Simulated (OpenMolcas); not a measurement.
# Au⁶⁺ among point charges: CASSCF and CASPT2 levels and susceptibility, part 2 of 2

How does a field of 5 point charges split the states of Au⁶⁺, and what χT follows?

OpenMolcas 26.06; ANO-RCC-VDZP, DKH2, active space 5 electrons in 5 orbitals (5d), orbitals: per spin and parity. Surroundings: 5 point charges of -1.5 e arranged as a square pyramid (C4v), 2.24 Å from the ion, with the axial distance 2.352 Å. Earlier steps stand in the parts before.

### 7 CASPT2: IPEA 0.25, imaginary shift 0.1 (closed shells correlated: 4f 5s 5p)

Input file a.inp:

```
>>> COPY JOB001 $Project.JobIph
&CASPT2
Multistate=1 1
Frozen=23
IPEA=0.25
Imaginary=0.1
MaxIter=60
WThr=0.0 0.3 0.05
PrWF=0.5
NoMix
>>> COPY JOB002 $Project.JobIph
&CASPT2
Multistate=24 1 2 3 4 5 6 7 8 9 10 11 12 13 14 15 16 17 18 19 20 21 22
23 24
NoMult
Frozen=23
IPEA=0.25
Imaginary=0.1
MaxIter=60
WThr=0.0 0.3 0.05
PrWF=0.5
NoMix
>>> COPY JOB003 $Project.JobIph
&CASPT2
Multistate=75 1 2 3 4 5 6 7 8 9 10 11 12 13 14 15 16 17 18 19 20 21 22
23 24 25 26 27 28 29 30 31 32 33 34 35 36 37 38 39 40 41 42 43 44 45 46
47 48 49 50 51 52 53 54 55 56 57 58 59 60 61 62 63 64 65 66 67 68 69 70
71 72 73 74 75
NoMult
Frozen=23
IPEA=0.25
Imaginary=0.1
MaxIter=60
WThr=0.0 0.3 0.05
PrWF=0.5
NoMix
```

Run with:

```console
> OMP_NUM_THREADS=1 MOLCAS_MEM=1689 MOLCAS_PROJECT=a pymolcas a.inp > a.log
```

Standard output:

```text
Orbital specifications:
      -----------------------

      Symmetry species                           1
                                                 a
      Frozen orbitals                           23
      Inactive orbitals                         11
      Active orbitals                            5
      Secondary orbitals                        20
      Deleted orbitals                           0
      Number of basis functions                 59
Type of calculation                        SS-CASPT2
      Fock operator                              state-specific
      IPEA shift                                 0.25
      Real shift                                 0.00
      Imaginary shift                            0.10
      The input orbitals will be transformed to quasi-canonical
Reference energy:      -18995.4807451324
      E2 (Non-variational):      -0.1814198124
      Shift correction:          -0.0000548992
      E2 (Variational):          -0.1814747116
      Total energy:          -18995.6622198440
      Residual norm:              0.0000006224
      Reference weight:           0.97061
      Contributions to the CASPT2 correlation energy
      Active & Virtual Only:         -0.0314397013
      One Inactive Excited:          -0.0877481913
      Two Inactive Excited:          -0.0622319199
::    CASPT2 Root  1     Total energy: -18995.66221984
Orbital specifications:
      -----------------------

      Symmetry species                           1
                                                 a
      Frozen orbitals                           23
      Inactive orbitals                         11
      Active orbitals                            5
      Secondary orbitals                        20
      Deleted orbitals                           0
      Number of basis functions                 59
Type of calculation                        SS-CASPT2
      Fock operator                              state-specific
      IPEA shift                                 0.25
      Real shift                                 0.00
      Imaginary shift                            0.10
      The input orbitals will be transformed to quasi-canonical
Reference energy:      -18995.3406333232
      E2 (Non-variational):      -0.1884352733
      Shift correction:          -0.0000609658
      E2 (Variational):          -0.1884962391
      Total energy:          -18995.5291295623
      Residual norm:              0.0000002668
      Reference weight:           0.96902
      Contributions to the CASPT2 correlation energy
      Active & Virtual Only:         -0.0337835747
      One Inactive Excited:          -0.0911642096
      Two Inactive Excited:          -0.0634874891
Reference energy:      -18995.3406333232
      E2 (Non-variational):      -0.1884352676
      Shift correction:          -0.0000609657
      E2 (Variational):          -0.1884962333
      Total energy:          -18995.5291295565
      Residual norm:              0.0000002668
      Reference weight:           0.96902
      Contributions to the CASPT2 correlation energy
      Active & Virtual Only:         -0.0337835673
      One Inactive Excited:          -0.0911642096
      Two Inactive Excited:          -0.0634874906
::    CASPT2 Root  1     Total energy: -18995.52912956
::    CASPT2 Root  2     Total energy: -18995.52912956
::    CASPT2 Root  3     Total energy: -18995.52649057
::    CASPT2 Root  4     Total energy: -18995.52672054
::    CASPT2 Root  5     Total energy: -18995.52443577
::    CASPT2 Root  6     Total energy: -18995.52442380
::    CASPT2 Root  7     Total energy: -18995.52442380
::    CASPT2 Root  8     Total energy: -18995.52325252
::    CASPT2 Root  9     Total energy: -18995.52303111
::    CASPT2 Root 10     Total energy: -18995.51236725
::    CASPT2 Root 11     Total energy: -18995.51236724
::    CASPT2 Root 12     Total energy: -18995.49971750
::    CASPT2 Root 13     Total energy: -18995.50044715
::    CASPT2 Root 14     Total energy: -18995.49754125
::    CASPT2 Root 15     Total energy: -18995.49651969
::    CASPT2 Root 16     Total energy: -18995.48970555
::    CASPT2 Root 17     Total energy: -18995.48970555
::    CASPT2 Root 18     Total energy: -18995.43533702
::    CASPT2 Root 19     Total energy: -18995.43261694
::    CASPT2 Root 20     Total energy: -18995.43261694
::    CASPT2 Root 21     Total energy: -18995.43158979
::    CASPT2 Root 22     Total energy: -18995.42666117
::    CASPT2 Root 23     Total energy: -18995.42666117
::    CASPT2 Root 24     Total energy: -18995.42414593
Orbital specifications:
      -----------------------

      Symmetry species                           1
                                                 a
      Frozen orbitals                           23
      Inactive orbitals                         11
      Active orbitals                            5
      Secondary orbitals                        20
      Deleted orbitals                           0
      Number of basis functions                 59
Type of calculation                        SS-CASPT2
      Fock operator                              state-specific
      IPEA shift                                 0.25
      Real shift                                 0.00
      Imaginary shift                            0.10
      The input orbitals will be transformed to quasi-canonical
Reference energy:      -18995.2765731857
      E2 (Non-variational):      -0.1878955887
      Shift correction:          -0.0000586937
      E2 (Variational):          -0.1879542824
      Total energy:          -18995.4645274681
      Residual norm:              0.0000001542
      Reference weight:           0.96931
      Contributions to the CASPT2 correlation energy
      Active & Virtual Only:         -0.0315299021
      One Inactive Excited:          -0.0962426525
      Two Inactive Excited:          -0.0601230341
Reference energy:      -18995.2755508943
      E2 (Non-variational):      -0.1878800340
      Shift correction:          -0.0000587652
      E2 (Variational):          -0.1879387992
      Total energy:          -18995.4634896934
      Residual norm:              0.0000001503
      Reference weight:           0.96928
      Contributions to the CASPT2 correlation energy
      Active & Virtual Only:         -0.0313052992
      One Inactive Excited:          -0.0968130854
      Two Inactive Excited:          -0.0597616493
::    CASPT2 Root  1     Total energy: -18995.46452747
::    CASPT2 Root  2     Total energy: -18995.46348969
::    CASPT2 Root  3     Total energy: -18995.46348969
::    CASPT2 Root  4     Total energy: -18995.46184905
::    CASPT2 Root  5     Total energy: -18995.46153136
::    CASPT2 Root  6     Total energy: -18995.46138602
::    CASPT2 Root  7     Total energy: -18995.46115392
::    CASPT2 Root  8     Total energy: -18995.46115392
::    CASPT2 Root  9     Total energy: -18995.46139084
::    CASPT2 Root 10     Total energy: -18995.45988871
::    CASPT2 Root 11     Total energy: -18995.45977720
::    CASPT2 Root 12     Total energy: -18995.45977720
::    CASPT2 Root 13     Total energy: -18995.45953095
::    CASPT2 Root 14     Total energy: -18995.45169161
::    CASPT2 Root 15     Total energy: -18995.44714631
::    CASPT2 Root 16     Total energy: -18995.44714631
::    CASPT2 Root 17     Total energy: -18995.44393138
::    CASPT2 Root 18     Total energy: -18995.44338466
::    CASPT2 Root 19     Total energy: -18995.43886504
::    CASPT2 Root 20     Total energy: -18995.43886504
::    CASPT2 Root 21     Total energy: -18995.43828558
::    CASPT2 Root 22     Total energy: -18995.43779761
::    CASPT2 Root 23     Total energy: -18995.43779761
::    CASPT2 Root 24     Total energy: -18995.43166981
::    CASPT2 Root 25     Total energy: -18995.43182819
::    CASPT2 Root 26     Total energy: -18995.42843815
::    CASPT2 Root 27     Total energy: -18995.42843815
::    CASPT2 Root 28     Total energy: -18995.42609653
::    CASPT2 Root 29     Total energy: -18995.42604701
::    CASPT2 Root 30     Total energy: -18995.42521577
```

This run: 19 s of run time, 1 thread of Arm Neoverse V2, shared host.

SS-CASPT2: lowest energy less the reference's lowest, -0.1815 hartree; reference weights 0.963 to 0.971.

Spin-free states:

```csv
state,degeneracy,E (cm-1),free-ion L (%)
sextet,1,0,S (100)
quartet,2,29210,G (90)
quartet,1,29739,G (95)
quartet,1,29789,G (90)
quartet,1,30240,G (99)
quartet,2,30243,G (96)
quartet,1,30500,G (100)
quartet,1,30548,G (100)
quartet,2,32889,P (49)
quartet,1,35505,D (92)
quartet,1,35665,P (90)
quartet,1,36143,D (97)
quartet,1,36367,D (100)
quartet,2,37863,D (51)
doublet,1,43388,I (89)
doublet,2,43616,I (92)
doublet,1,43976,I (94)
doublet,1,44046,I (97)
doublet,1,44077,I (96)
doublet,1,44078,I (95)
doublet,2,44129,I (97)
doublet,1,44407,I (98)
doublet,2,44431,I (98)
doublet,1,44485,I (99)
```

With spin-orbit coupling:

```tsv
E (cm-1)	Degeneracy	2S+1	g
0	2	6	1.88 5.62 5.62
140	2	6	0.97 0.97 5.43
520	2	6	0.99 0.99 9.27
19010	2	4	1.10 3.39 3.39
19350	2	4	1.05 1.05 2.62
22460	2	4	1.04 1.04 4.57
26820	2	4	1.37 3.85 3.85
28040	2	4	2.04 2.04 2.48
28770	2	4	1.86 1.86 4.39
29680	2	4	1.55 2.99 2.99
30290	2	4	0.86 0.86 6.27
30700	2	4	1.46 1.46 3.94
30860	2	4	1.28 2.97 2.97
30930	2	4	1.59 1.59 3.98
31090	2	4	1.66 4.82 4.82
31100	2	4	0.57 0.57 6.20
31230	2	4	0.02 2.59 2.59
31730	2	4	0.87 0.87 1.50
32150	2	4	0.06 0.06 9.93
33140	2	4	1.56 1.56 4.42
33160	2	4	1.43 4.94 4.94
33490	2	4	1.08 2.70 2.70
33550	2	4	0.34 0.34 5.68
33990	2	4	1.74 1.74 4.13
```

Powder χT (cm³ K/mol): 2.12 at 2 K, 2.17 at 5 K, 2.26 at 10 K, 2.43 at 20 K, 2.89 at 50 K, 3.32 at 100 K, 3.50 at 150 K, 3.59 at 200 K, 3.66 at 250 K, 3.70 at 300 K.

### 8 The methods side by side

A. CASSCF
B. SS-CASPT2, IPEA 0.25, imaginary shift 0.1 (closed shells correlated: 4f 5s 5p)

```csv
method,ground state,first gap with spin-orbit (cm-1),χT at 300 K
A,sextet,126.1,3.81
B,sextet,142.2,3.70
```

### 9 Results

The summary covers parts 1 to 2.

```
                 quantity                                                                           value
                   method  SS-CASPT2, IPEA 0.25, imaginary shift 0.1 (closed shells correlated: 4f 5s 5p)
   spin-free ground state                                              sextet, 1-fold in its orbital part
             lowest level                                                    2-fold, g = 1.88, 5.62, 5.62
               next level                                                                      142.2 cm⁻¹
              χT at 300 K                                                                  3.70 cm³ K/mol
effective moment at 300 K                                                                         5.44 μB
```

Cost by method:

```
                                                 method  time of its own steps  time with the reference
                                              A. CASSCF                   23 s                     23 s
B. SS-CASPT2, IPEA 0.25, imaginary shift 0.1, +4f 5s 5p                   19 s                     41 s
```

Times are of one thread on a shared host.

The spin-free ground state (sextet) comes to 100 % from free-ion S terms and keeps the highest spin of the shell. χT at 300 K is 3.70, against 4.39 cm³ K/mol for the spin alone, so spin-orbit coupling lowers it. An active space of the d shell alone favours high spin; real ions in strong fields can be low spin. The field of point charges can differ much from that of real complexes. With metal d orbitals alone active, the gaps between spin states are rough; where two lie within a few thousand cm-1, their order is open. This is an electrostatic model: the charges have no orbitals.
